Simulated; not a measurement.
**CH3FGeS: Born-Oppenheimer dynamics**

What does CH3FGeS do in its first 15 fs with a Langevin thermostat, with the temperature set to 500 K?

Program: an electronic-structure code, Gaussian basis. Level of theory: BLYP/6-31G*. These are calculated values, not measurements.

### Step 1. Structure used throughout

An earlier PBE0-D4 in a triple-zeta def2 set relaxation fixed the geometry.

SMILES `C[S][Ge][F]`, 7 atoms, charge 0, spin multiplicity 1.

Atoms are counted from 1 here; the program's logs count them from 0.

Bond lengths: C1–S2 1.812 Å, C1–H5 1.089 Å, C1–H6 1.089 Å, C1–H7 1.088 Å, S2–Ge3 2.225 Å, Ge3–F4 1.769 Å. Angles: S2–C1–H5 108.4°, S2–C1–H6 108.4°, S2–C1–H7 110.6°, H5–C1–H6 109.4°, H5–C1–H7 110.0°, H6–C1–H7 110.0°, C1–S2–Ge3 106.6°, S2–Ge3–F4 98.8°.

As a file:

```xyz
7
CH3FGeS
C    -0.6055    0.4392    0.5055
S    -0.8871   -0.7298   -0.8504
Ge    1.1201   -1.3691   -1.5660
F     2.1183   -0.4198   -0.4560
H    -1.0684    1.3893    0.2422
H    -1.0767    0.0436    1.4043
H     0.4604    0.5787    0.6748
```

### Step 2. The run

in.yaml reads:

```yaml
crystal:
  periodic: [false, false, false]
  atoms:
    - {symbol: C, position_ang: [-0.605466, 0.439179, 0.505523]}
    - {symbol: S, position_ang: [-0.887148, -0.729773, -0.850423]}
    - {symbol: Ge, position_ang: [1.120073, -1.369148, -1.566014]}
    - {symbol: F, position_ang: [2.118343, -0.419777, -0.456017]}
    - {symbol: H, position_ang: [-1.068390, 1.389317, 0.242154]}
    - {symbol: H, position_ang: [-1.076688, 0.043570, 1.404337]}
    - {symbol: H, position_ang: [0.460375, 0.578730, 0.674840]}
basis:
  gaussian: {orbitals: "6-31G*"}
hamiltonian: {xc: {name: BLYP}}
md: {timestep: 0.5 fs, n_steps: 30, ensemble: nvt_langevin, temperature: 500, initial_velocities: maxwell_boltzmann, friction: 0.01, seed: 333}
```

Started as:

```console
> dft run in.yaml --threads 4 --pin off --events-out ev --progress --plain --max-ram 10444MiB
```

Output, shortened:

```text
Functional definition: BLYP
  name "BLYP"
  cite "Becke, Phys. Rev. A 38, 3098 (1988) doi:10.1103/PhysRevA.38.3098"
  cite "Lee, Yang & Parr, Phys. Rev. B 37, 785 (1988) doi:10.1103/PhysRevB.37.785"
[...]
996 factors; their error is unknown
[...]
mean field -71150.74638614 eV, -2614.7417019825 hartree, gradient 1.4e-5 eV, S^2 0.000000; 0 other end points of the search recorded, 0 dependent functions left out
[...]
reference -71150.74666636 eV, -2614.7417122804 hartree; 33, 33 occupied and 57, 57 virtual orbitals, 996 factors
md step     0: t =     0.00 fs  T =   428.6 K  F+E_penalty+E_count = -71150.74638614 eV  E_kin = 0.387780 eV  (29 SCF iters)
[...]
md step     7: t =     3.50 fs  T =   238.1 K  F+E_penalty+E_count = -71150.59164465 eV  E_kin = 0.215422 eV  (32 SCF iters)
[...]
md step    14: t =     7.00 fs  T =   167.7 K  F+E_penalty+E_count = -71150.48344426 eV  E_kin = 0.151751 eV  (34 SCF iters)
[...]
md step    21: t =    10.50 fs  T =   291.9 K  F+E_penalty+E_count = -71150.54362739 eV  E_kin = 0.264147 eV  (33 SCF iters)
[...]
md step    28: t =    14.00 fs  T =   286.4 K  F+E_penalty+E_count = -71150.53873332 eV  E_kin = 0.259172 eV  (32 SCF iters)
[...]
md step    29: t =    14.50 fs  T =   298.5 K  F+E_penalty+E_count = -71150.56244098 eV  E_kin = 0.270044 eV  (33 SCF iters)
[...]
md step    30: t =    15.00 fs  T =   304.3 K  F+E_penalty+E_count = -71150.59221254 eV  E_kin = 0.275304 eV  (30 SCF iters)
Total energy: -71150.59249367 eV, -2614.7360465388 hartree
Atom 0 at    -0.624379     0.426198     0.485034 Å, force     2.430701     0.632458     1.315688 eV/Å
Atom 1 at    -0.878441    -0.751219    -0.865996 Å, force    -1.314285    -0.228638    -0.050669 eV/Å
Atom 2 at     1.111378    -1.363213    -1.586318 Å, force     1.565399     0.213906     0.342145 eV/Å
Atom 3 at     2.135968    -0.398288    -0.376713 Å, force    -0.403161    -0.506657    -0.671397 eV/Å
Atom 4 at    -0.997001     1.389242     0.197683 Å, force    -0.667634     0.797585    -0.364354 eV/Å
Atom 5 at    -1.096604     0.137807     1.444746 Å, force     0.050289    -0.250935    -0.364091 eV/Å
Atom 6 at     0.514633     0.617779     0.662999 Å, force    -1.661309    -0.657719    -0.207322 eV/Å
Dipole moment:    -0.126750     0.047409     0.014140 e Å
```

Wall time 18 s (4 threads of Intel Xeon Platinum 8488C, shared host).

### Step 3. The trajectory

Every 2 steps, with energies from the start:

```
time (fs)  T (K)  potential (meV)  C1–H7 (Å)
      0.0    429              0.0      1.088
      1.0    355             39.0      1.122
      2.0    272            111.5      1.147
      3.0    227            152.1      1.161
      4.0    237            155.2      1.159
      5.0    242            166.6      1.143
      6.0    228            207.3      1.114
      7.0    168            262.9      1.080
      8.0    123            319.5      1.047
      9.0    121            328.6      1.032
     10.0    210            250.7      1.044
     11.0    329            171.0      1.081
     12.0    311            177.5      1.123
     13.0    261            214.7      1.155
     14.0    286            207.7      1.172
     15.0    304            154.2      1.169
```

Positions (Å) and forces (eV/Å) at 15.0 fs:

```xyz
7

C    -0.624    0.426    0.485    2.431    0.632    1.316
S    -0.878   -0.751   -0.866   -1.314   -0.229   -0.051
Ge    1.111   -1.363   -1.586    1.565    0.214    0.342
F     2.136   -0.398   -0.377   -0.403   -0.507   -0.671
H    -0.997    1.389    0.198   -0.668    0.798   -0.364
H    -1.097    0.138    1.445    0.050   -0.251   -0.364
H     0.515    0.618    0.663   -1.661   -0.658   -0.207
```

### Step 4. Outcome

```
                         quantity                         value
                           length            30 steps of 0.5 fs
temperature, first and last frame                    429, 304 K
         temperature, second half  mean 238 K, from 96 to 335 K
           swing of the potential                       336 meV
                   range of C1–H7              1.032 to 1.173 Å
```

The temperature starts at 429 K and ranges from 96 to 429 K; in so small a system it swings widely. The first value differs from the one set because the log counts other degrees of freedom than the draw of velocities did. C1–H7 swings most, by 0.14 Å; no bond breaks. A run of 15 fs gives no averages.
